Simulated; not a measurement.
# LuNi2B2C (I4/mmm): probes of nuclei, edges and cores, part 2 of 2

Aim: for LuNi2B2C (I4/mmm) in the cell below, make these runs: field gradients and densities at the nuclei; the cell as listed in the source, atoms relaxed.

DFT PBE, scalar-relativistic, plane waves, PAW. The steps go on from the part before.

**3. The cell as listed in the source**

input.yaml reads:

```yaml
crystal:
  lattice:
    - [-1.733008, 1.733008, 5.27319]
    - [1.733008, -1.733008, 5.27319]
    - [1.733008, 1.733008, -5.27319]
  atoms:
    - { symbol: Lu, position: [0.0, 0.0, 0.0] }
    - { symbol: Ni, position: [0.75, 0.25, 0.5] }
    - { symbol: Ni, position: [0.25, 0.75, 0.5] }
    - { symbol: B, position: [0.3588908735, 0.3588908735, 0.0] }
    - { symbol: B, position: [0.6411091265, 0.6411091265, 0.0] }
    - { symbol: C, position: [0.5, 0.5, 0.0] }
basis:
  ecutwfc: 420
  ecutrho_ratio: 4
kpoints:
  mp_grid: { grid: [16, 16, 16] }
hamiltonian:
  xc: pbe
scf:
  occupations: { method: gaussian, width: 0.05 }
output:
  forces: true
  stress: true
  eigenvalues: true
  populations: true
  efg:
    contact_densities: true
    quadrupole_moments_barn: { B: 0.04059, Lu: 3.49, Ni: 0.162 }
relax:
  f_tol: 0.01
  max_steps: 40
```

Run with:

```bash
dft run input.yaml --threads 2 --pin off --max-ram 5120MiB --backend cpu --events-out ev --progress --plain --runs-dir out
```

The program printed:

```text
Warning: output.stress: scf.convergence.dr2_threshold = 1e-7 eV (the SCF's general default) is looser than the 6e-10 eV advised for a printed stress (1e-10 eV for each atom of the cell: 6). What an SCF threshold leaves in a stress goes as its square root, and in the free energy as the threshold itself, and one threshold admits the most on a small cell: of the crystals measured, under no hybrid functional and no lock of the moments, on runs that ended without the residual-converged pass, on stresses that held no estimate of that error, the worst erred by over 100 MPa in a component at 1e-7 eV an atom and by under 5 at 1e-10. Every solve of this run answers to scf.convergence.dr2_threshold, and the tensor of one is reported: a single SCF on the reported geometry and on this run's grids (its basis.xc_grid and basis.ecutrho_ratio typed), with scf.convergence.dr2_threshold at 6e-10 eV or tighter, prints it and tightens no other solve. Else set scf.convergence.dr2_threshold to 6e-10 eV or tighter. The threshold is an SCF's pass mark: one that does not reach it within its budget of iterations ends unconverged, or closes short of it on a stop that the run arms, and scf.convergence.dr2_threshold's page says what that costs each kind of run
Warning: RAYON_NUM_THREADS=2 ignored (pool sized by the plan → 2); use --threads N
basis.fft_grid_basis auto: the FFT boxes are laid along the combinations [[1, 0, 1], [0, 1, 1], [0, 0, 1]] of the cell's own vectors, 3.466, 3.466 and 5.815 Å long. The dense box has 24×24×40 points. Along the cell's own vectors, as sized, it would have 40×40×40, 2.78 times as many. Of the 16 symmetry operations that the crystal satisfies within crystal.symmetry.tolerance (time reversal apart; of a slab, those that keep its plane) the dense box along the cell's own vectors carries 16, and the one as laid loses 12 of those. basis.fft_grid_basis: typed keeps the cell's own vectors: state it where this run's energies or levels are differenced outside the engine with another run's, or held beside a run that keeps those vectors.
Lu: projections on atomic orbitals take those of the free atom [Kr 4d10] 4f14 5s2 5p6 5d1 6s2, of charge +0.00 (hamiltonian.pseudopotentials.projection_atoms); the dataset's partial waves leave at most 5.1e-5 of an orbital's norm unspanned inside its sphere
Lu: output.efg is read without spin–orbit coupling, which moves field gradients at and beside such atoms by some per cent and up to a factor of two; PAW files take it under magnetization.noncollinear and magnetization.spin_orbit
Engine: dft, aarch64-unknown-linux-gnu
Pseudopotentials: kind: paw
Pseudopotential: Lu, paw, valence charge 25, recommended cutoff 420 eV (normal), Lu.paw
Pseudopotential: Ni, paw, valence charge 18, recommended cutoff 420 eV (normal), Ni.paw
Pseudopotential: B, paw, valence charge 3, recommended cutoff 420 eV (normal), B.paw
Pseudopotential: C, paw, valence charge 4, recommended cutoff 420 eV (normal), C.paw
Functional definition: PBE
  parameter kappa = 0.804
  parameter beta = 0.06672455060314922
  exchange = pbe_x(kappa = kappa, mu = beta*pi^2/3)
  correlation = pbe_c(beta = beta)
Crystal: 6 atoms, lattice volume = 63.348 Å³
Basis set: ecut = 420 eV, 1217 PW (Γ), FFT grids on a1+a3, a2+a3, a3, exchange–correlation on 48×48×80 points (8 copies of the dense FFT grid, shifted against one another)
Bands: 43, of which v1, the nominal top of the filled ones, is band 36 counted from 1 (35 counted from 0)
Symmetry: 16 space group operations
Space group: I4/mmm (ITA 139), of the structure as read, at distance tolerance 4.0e-5 Å
k-points: 349 of 4096
Non-local potential: Lu, projectors of the file, l = 0: 3, l = 1: 2, l = 2: 2, l = 3: 3
Non-local potential: Ni, projectors of the file, l = 0: 3, l = 1: 2, l = 2: 3, l = 3: 1
Non-local potential: B, projectors of the file, l = 0: 2, l = 1: 2, l = 2: 1
Non-local potential: C, projectors of the file, l = 0: 2, l = 1: 2, l = 2: 1
PAW form: soft (Blöchl's): semilocal exchange-correlation on the pseudo side does not see the compensation charge
PAW one-centre angular grid: Lu, 590 points (default); XC on 64 Gauss nodes
PAW one-centre angular grid: Ni, 590 points (default); XC on 64 Gauss nodes
PAW one-centre angular grid: B, 110 points (default); XC on 64 Gauss nodes
PAW one-centre angular grid: C, 110 points (default); XC on 64 Gauss nodes
Initial density: superposition of atomic densities (neutral atoms: chi_scale 0, normalization atom), corrected by the library's trained network
Initial wavefunctions: pseudopotential atomic-orbital guess
Functional: x = pbe(κ = 0.804, μ = 0.2195149727645171), c = pbe(β = 0.06672455060314922)
SCF iter   1: F=—  HF=-26977.609915 eV  |F-HF|=—  |Δ(HF+E_count)|=         —  Δρ=2.30e-3  dr2=4.03e-3  ethr=1.77e-3  ⟨swp⟩=6.0  Hψ=67402  notcnv=0  defer=27
preconditioner: auto → Kerker (q_TF=auto, 2.781 Å⁻¹)  [metal: Δε(μ)=0.000 eV  Ē_g=10.551 eV  σ=0.050 eV  W_gap=0.00  n_scr=24 (ndim 8)  ℏωp=34.0 eV  f_vac=0.000  D(μ)=3.85/eV (n_scr^D=32)]
SCF iter   2: F=—  HF=-26977.607255 eV  |F-HF|=—  |Δ(HF+E_count)|=   2.66e-3  Δρ=1.44e-3  dr2=2.18e-3  ethr=5.67e-6  ⟨swp⟩=2.7  Hψ=33343  notcnv=0  defer=392
SCF iter   3: F=—  HF=-26977.607149 eV  |F-HF|=—  |Δ(HF+E_count)|=   1.06e-4  Δρ=2.99e-4  dr2=1.34e-4  ethr=3.07e-6  ⟨swp⟩=2.0  Hψ=21902  notcnv=0  defer=392
SCF iter   4: F=—  HF=-26977.607159 eV  |F-HF|=—  |Δ(HF+E_count)|=   9.90e-6  Δρ=2.47e-4  dr2=5.84e-5  ethr=1.89e-7  ⟨swp⟩=3.0  Hψ=27680  notcnv=0  defer=392
SCF iter   5: F=—  HF=-26977.607123 eV  |F-HF|=—  |Δ(HF+E_count)|=   3.57e-5  Δρ=1.20e-4  dr2=1.13e-5  ethr=8.22e-8  ⟨swp⟩=3.0  Hψ=27763  notcnv=0  defer=392
SCF iter   6: F=—  HF=-26977.607115 eV  |F-HF|=—  |Δ(HF+E_count)|=   7.99e-6  Δρ=5.85e-5  dr2=3.02e-6  ethr=1.59e-8  ⟨swp⟩=3.1  Hψ=28151  notcnv=0  defer=392
SCF iter   7: F=-26977.607115 eV  HF=-26977.607115 eV  |F-HF|=1.16e-7  |Δ(HF+E_count)|=   3.94e-7  Δρ=1.60e-5  dr2=1.46e-7  ethr=3.52e-9  ⟨swp⟩=10.1  Hψ=83833  notcnv=0
SCF 1 converged in 7 iterations: F = -26977.607115 eV  dr2 = 1.46e-7
relax step   1: F+E_penalty+E_count = -26977.60711492 eV  Δ(F+E_penalty+E_count) = +0.000e0 eV  max|allowed force component| = 5.780e-2 eV/Å  Δτ_max = 0.0000 Å  (7 SCF iters, dr2 threshold 2.50e-6 eV, accepted)
Initial density: handed on by an earlier stage of this run
Initial wavefunctions: those handed on with the density
iter 1 solved again at ethr=3.09e-8 eV; its pass at ethr=3.10e-3 eV (dr2=2.20e-5 eV) is discarded
SCF iter   1: F=—  HF=-26977.607175 eV  |F-HF|=—  |Δ(HF+E_count)|=         —  Δρ=1.84e-4  dr2=2.14e-5  ethr=3.09e-8  ⟨swp⟩=1.3  Hψ=38733  notcnv=0
preconditioner: auto → Kerker (q_TF=auto, 2.781 Å⁻¹)  [metal: Δε(μ)=0.003 eV  Ē_g=10.546 eV  σ=0.050 eV  W_gap=0.03  n_scr=24 (ndim 8)  ℏωp=34.0 eV  f_vac=0.000  D(μ)=3.90/eV (n_scr^D=32)]
SCF iter   2: F=—  HF=-26977.607191 eV  |F-HF|=—  |Δ(HF+E_count)|=   1.56e-5  Δρ=1.02e-4  dr2=6.95e-6  ethr=3.02e-8  ⟨swp⟩=1.9  Hψ=15310  notcnv=0
SCF iter   3: F=—  HF=-26977.607189 eV  |F-HF|=—  |Δ(HF+E_count)|=   1.81e-6  Δρ=1.73e-5  dr2=2.06e-7  ethr=9.78e-9  ⟨swp⟩=2.0  Hψ=22425  notcnv=0
iter 4 did not close the SCF: its close was put off for the readings that it lacked (scf_convergence_deferred on its scf_iter line)
SCF iter   4: F=-26977.607189 eV  HF=-26977.607189 eV  |F-HF|=1.67e-7  |Δ(HF+E_count)|=   8.08e-8  Δρ=1.22e-5  dr2=8.08e-8  ethr=2.90e-10  ⟨swp⟩=3.0  Hψ=30583  notcnv=0
iter 5 did not close the SCF: its close was put off for the readings that it lacked (scf_convergence_deferred on its scf_iter line)
SCF iter   5: F=-26977.607189 eV  HF=-26977.607189 eV  |F-HF|=8.45e-9  |Δ(HF+E_count)|=   4.22e-8  Δρ=4.94e-6  dr2=1.14e-8  ethr=1.14e-10  ⟨swp⟩=2.3  Hψ=24347  notcnv=0
SCF iter   6: F=-26977.607189 eV  HF=-26977.607189 eV  |F-HF|=9.39e-10  |Δ(HF+E_count)|=   2.63e-9  Δρ=1.52e-6  dr2=1.41e-9  ethr=1.60e-11  ⟨swp⟩=7.1  Hψ=70903  notcnv=0
SCF 2 converged in 6 iterations: F = -26977.607189 eV  dr2 = 1.41e-9
relax step   2: F+E_penalty+E_count = -26977.60718883 eV  Δ(F+E_penalty+E_count) = -7.392e-5 eV  max|allowed force component| = 3.427e-2 eV/Å  Δτ_max = 0.0008 Å  (6 SCF iters, dr2 threshold 2.09e-7 eV, accepted)
SCF iter   1: F=—  HF=-26977.607222 eV  |F-HF|=—  |Δ(HF+E_count)|=         —  Δρ=2.67e-4  dr2=4.65e-5  ethr=6.40e-7  ⟨swp⟩=2.0  Hψ=28435  notcnv=0
preconditioner: auto → Kerker (q_TF=auto, 2.781 Å⁻¹)  [metal: Δε(μ)=0.001 eV  Ē_g=10.545 eV  σ=0.050 eV  W_gap=0.01  n_scr=24 (ndim 8)  ℏωp=34.0 eV  f_vac=0.000  D(μ)=3.91/eV (n_scr^D=32)]
SCF iter   2: F=—  HF=-26977.607233 eV  |F-HF|=—  |Δ(HF+E_count)|=   1.12e-5  Δρ=1.49e-4  dr2=1.58e-5  ethr=6.55e-8  ⟨swp⟩=1.1  Hψ=17819  notcnv=0
SCF iter   3: F=—  HF=-26977.607229 eV  |F-HF|=—  |Δ(HF+E_count)|=   3.69e-6  Δρ=2.43e-5  dr2=3.87e-7  ethr=2.23e-8  ⟨swp⟩=2.0  Hψ=22410  notcnv=0
SCF iter   4: F=—  HF=-26977.607229 eV  |F-HF|=—  |Δ(HF+E_count)|=   3.66e-7  Δρ=1.75e-5  dr2=2.12e-7  ethr=5.45e-10  ⟨swp⟩=3.0  Hψ=30152  notcnv=0
iter 5 did not close the SCF: its close was put off for the readings that it lacked (scf_convergence_deferred on its scf_iter line)
SCF iter   5: F=-26977.607229 eV  HF=-26977.607229 eV  |F-HF|=4.53e-8  |Δ(HF+E_count)|=   6.68e-8  Δρ=7.38e-6  dr2=4.82e-8  ethr=2.99e-10  ⟨swp⟩=2.0  Hψ=21492  notcnv=0
SCF iter   6: F=-26977.607229 eV  HF=-26977.607229 eV  |F-HF|=1.49e-9  |Δ(HF+E_count)|=   7.94e-9  Δρ=1.27e-6  dr2=1.51e-9  ethr=6.79e-11  ⟨swp⟩=7.7  Hψ=76026  notcnv=0
SCF 3 converged in 6 iterations: F = -26977.607229 eV  dr2 = 1.51e-9
relax step   3: F+E_penalty+E_count = -26977.60722888 eV  Δ(F+E_penalty+E_count) = -4.005e-5 eV  max|allowed force component| = 9.316e-5 eV/Å  Δτ_max = 0.0012 Å  (6 SCF iters, accepted)
SCF converged after 6 iterations
Free energy (F): -26977.607229 eV
Harris-Foulkes:  -26977.607229 eV  (|F-HF|=1.49e-9)
Internal energy: -26977.602348 eV  (E = F + TS)
E sigma→0 (E₀):  -26977.604788 eV
Entropy (-TS):   -0.004881 eV (-0.813 meV/atom)
Fermi energy:    16.278524 eV
--- Per-component energies (eV) ---
  E_band       = -507.198584
  E_kinetic    = 1176.675997
  E_local      = -14473.943139  (includes V_loc(G=0)·N_el)
  E_nonlocal   = 1889.993583
  E_hartree    = 6110.433411
  E_xc         = -504.525289
  E_vxc        = -618.781665  (∫ρ·V_xc dr)
  E_paw        = -10885.385002  (= ΣΔE_a)
  E_vpaw       = -702.011690  (= ΣTr[D̂ρ^β])
  E_aug_tail   = 0.000983  (compensation charges beyond the density's cutoff)
  E_ewald      = -10290.852892
  E_smearing   = -0.004881  (= −TS)
  E_closure    = 0.000000  (closes the sum)
  Σ components = -26977.607229   (vs F -26977.607229, Δ=0.00e0)
--- Forces (eV/Å), atoms counted from 1 ---
  atom   1  Lu    -0.00000000     0.00000000     0.00000000
  atom   2  Ni    -0.00000000    -0.00000000     0.00000000
  atom   3  Ni     0.00000000     0.00000000    -0.00000000
  atom   4  B     -0.00000000    -0.00000000    -0.00009316
  atom   5  B      0.00000000    -0.00000000     0.00009316
  atom   6  C      0.00000000    -0.00000000    -0.00000000
  max |Σ_I F_I| component: 1.73e-18 eV/Å
--- Stress (GPa, compression-positive) ---
        0.611579      -0.000000       0.000000
       -0.000000       0.611579      -0.000000
       -0.000000      -0.000000       0.899553
  P = ⅓ Tr σ = 0.7076 GPa (7.076 kbar)
--- PAW observables at the nuclei: V_zz in 10²¹ V/m², potentials from the cell's mean, atoms counted from 1 ---
  atom   1  Lu V_zz =   +14.072664   η = 0.0000   by run symmetry: allowed   C_q = +1187.5615 MHz
            electrostatic potential = -13871.328461 V   contact ρ = 6964816.560709 e/Å³
  atom   2  Ni V_zz =    +1.928164   η = 0.0000   by run symmetry: allowed   C_q = +7.5529 MHz
            electrostatic potential = -3574.230939 V   contact ρ = 130409.617303 e/Å³
  atom   3  Ni V_zz =    +1.928164   η = 0.0000   by run symmetry: allowed   C_q = +7.5529 MHz
            electrostatic potential = -3574.230939 V   contact ρ = 130409.617303 e/Å³
  atom   4  B  V_zz =    -1.382200   η = 0.0000   by run symmetry: allowed   C_q = -1.3566 MHz
            electrostatic potential = -332.537622 V   contact ρ = 486.790759 e/Å³
  atom   5  B  V_zz =    -1.382200   η = 0.0000   by run symmetry: allowed   C_q = -1.3566 MHz
            electrostatic potential = -332.537622 V   contact ρ = 486.790759 e/Å³
  atom   6  C  V_zz =    -1.991187   η = 0.0000   by run symmetry: allowed
            electrostatic potential = -423.684236 V   contact ρ = 868.395826 e/Å³
--- Band table (eV; the first three rows and the last of 349) ---
  k-point 0: bands = ["-87.4496", "-87.4216", "-47.9191", "-47.9191", "-47.7943", "-47.7943", "-47.7907", "-47.7632", "-39.7074", "-10.4539", "-10.3465", "-10.3465", "2.1991", "7.2510", "7.2866", "10.8200", "11.2228", "11.2228", "11.4673", "11.4931", "11.4931", "11.5245", "11.5421", "12.1278", "12.1278", "12.5242", "13.4001", "13.9792", "13.9792", "14.4715", "15.1337", "15.1337", "15.1416", "15.6487", "15.6487", "15.8138", "15.8918", "16.1184", "20.3942", "20.4811", "20.6518", "22.4570", "22.4570"]
  k-point 1: bands = ["-87.4490", "-87.4222", "-47.9197", "-47.9140", "-47.7996", "-47.7938", "-47.7902", "-47.7637", "-39.7066", "-10.4510", "-10.3603", "-10.3567", "2.2837", "7.2853", "7.3331", "10.8592", "11.1707", "11.2314", "11.4671", "11.4936", "11.4939", "11.5206", "11.5401", "12.0133", "12.1092", "12.5767", "13.4313", "13.8416", "13.9619", "14.4575", "14.7894", "14.8197", "15.1134", "15.2965", "15.4187", "16.0702", "16.3550", "16.4505", "20.3898", "20.6005", "21.1682", "21.8318", "22.4273"]
  k-point 2: bands = ["-87.4475", "-87.4237", "-47.9214", "-47.8992", "-47.8150", "-47.7925", "-47.7887", "-47.7652", "-39.7043", "-10.4430", "-10.3978", "-10.3856", "2.5136", "7.2888", "7.5663", "10.9745", "10.9817", "11.2574", "11.4664", "11.4943", "11.4979", "11.5086", "11.5387", "11.8001", "12.0523", "12.6837", "13.4152", "13.4800", "13.8751", "14.2817", "14.4266", "14.4548", "14.9146", "14.9970", "15.1257", "16.2539", "16.6284", "17.4545", "20.3265", "20.7805", "21.2570", "22.3463", "22.3473"]
  k-point 348: bands = ["-87.4496", "-87.4216", "-47.9192", "-47.9192", "-47.7943", "-47.7943", "-47.7908", "-47.7632", "-39.7074", "-10.4593", "-10.3464", "-10.3464", "2.4117", "5.6625", "9.7792", "10.2377", "11.2880", "11.2880", "11.4800", "11.5195", "11.5195", "11.5199", "11.6018", "12.2138", "12.2138", "12.5348", "13.1360", "13.1360", "13.5250", "13.9854", "14.1942", "14.9170", "14.9170", "15.1434", "15.8138", "16.6543", "18.7934", "18.7934", "18.8469", "18.8469", "20.4182", "20.6171", "20.9669"]
--- Relaxed structure (3 steps of the walk, 3 accepted, 0 SCFs on fresh bases) ---
  F+E_penalty+E_count = -26977.60722888 eV   max|allowed force component| = 9.316e-5 eV/Å
  atoms:
    - { symbol: Lu, position: [-3.42677510351261e-21, -3.4267751035126324e-21, 7.85015877221375e-36] }
    - { symbol: Ni, position: [0.75, 0.24999999999999997, 0.49999999999999994] }
    - { symbol: Ni, position: [0.24999999999999997, 0.75, 0.49999999999999994] }
    - { symbol: B, position: [0.35870413590703953, 0.35870413590703953, 1.7726164969514923e-36] }
    - { symbol: B, position: [0.6412958640929605, 0.6412958640929605, -2.1343749657171026e-36] }
    - { symbol: C, position: [0.5, 0.5, 2.478045511044432e-35] }
--- Löwdin populations: 6 sites ---
  site symbol       q [e]
     0     Lu     24.3767
     1     Ni     17.3195
     2     Ni     17.3195
     3      B      3.6130
     4      B      3.6130
     5      C      4.4373
  spilling = 0.004519 (of n_electrons = 71.000000)
```

Wall time 70 s (2 threads of Arm Neoverse V2, shared host); peak memory 0.98 GiB.

How the relaxation went:

```
step  energy from step 1 (meV/atom)  largest force component (eV/Å)
   1                            0.0                           0.058
   2                            0.0                           0.034
   3                            0.0                           0.000
```

Step 1 is the start.

In short: volume 10.558 Å³/atom, pressure 0.71 GPa, a metal on this mesh.

```csv
site,Vzz (10²¹ V/m²),η,isotope,CQ (MHz)
Lu1,14.073,0.00,175Lu,1187.56
Ni2,1.928,0.00,61Ni,7.55
Ni3,1.928,0.00,61Ni,7.55
B4,-1.382,0.00,11B,-1.36
B5,-1.382,0.00,11B,-1.36
C6,-1.991,0.00,-,-
```

**4. Outcome**

The summary covers parts 1 to 2.

```
                            quantity                     value
              largest field gradient  14.06 × 10²¹ V/m² at Lu1
largest field gradient (listed cell)  14.07 × 10²¹ V/m² at Lu1
         pressure at the listed cell                   0.7 GPa
```

At the listed cell this level shows 0.7 GPa: it wants a larger volume, 10.60 against 10.56 Å³/atom. Spin polarisation wasn't allowed in this run. Spin–orbit coupling is left out, though the cell holds Lu; it splits the 4f levels.
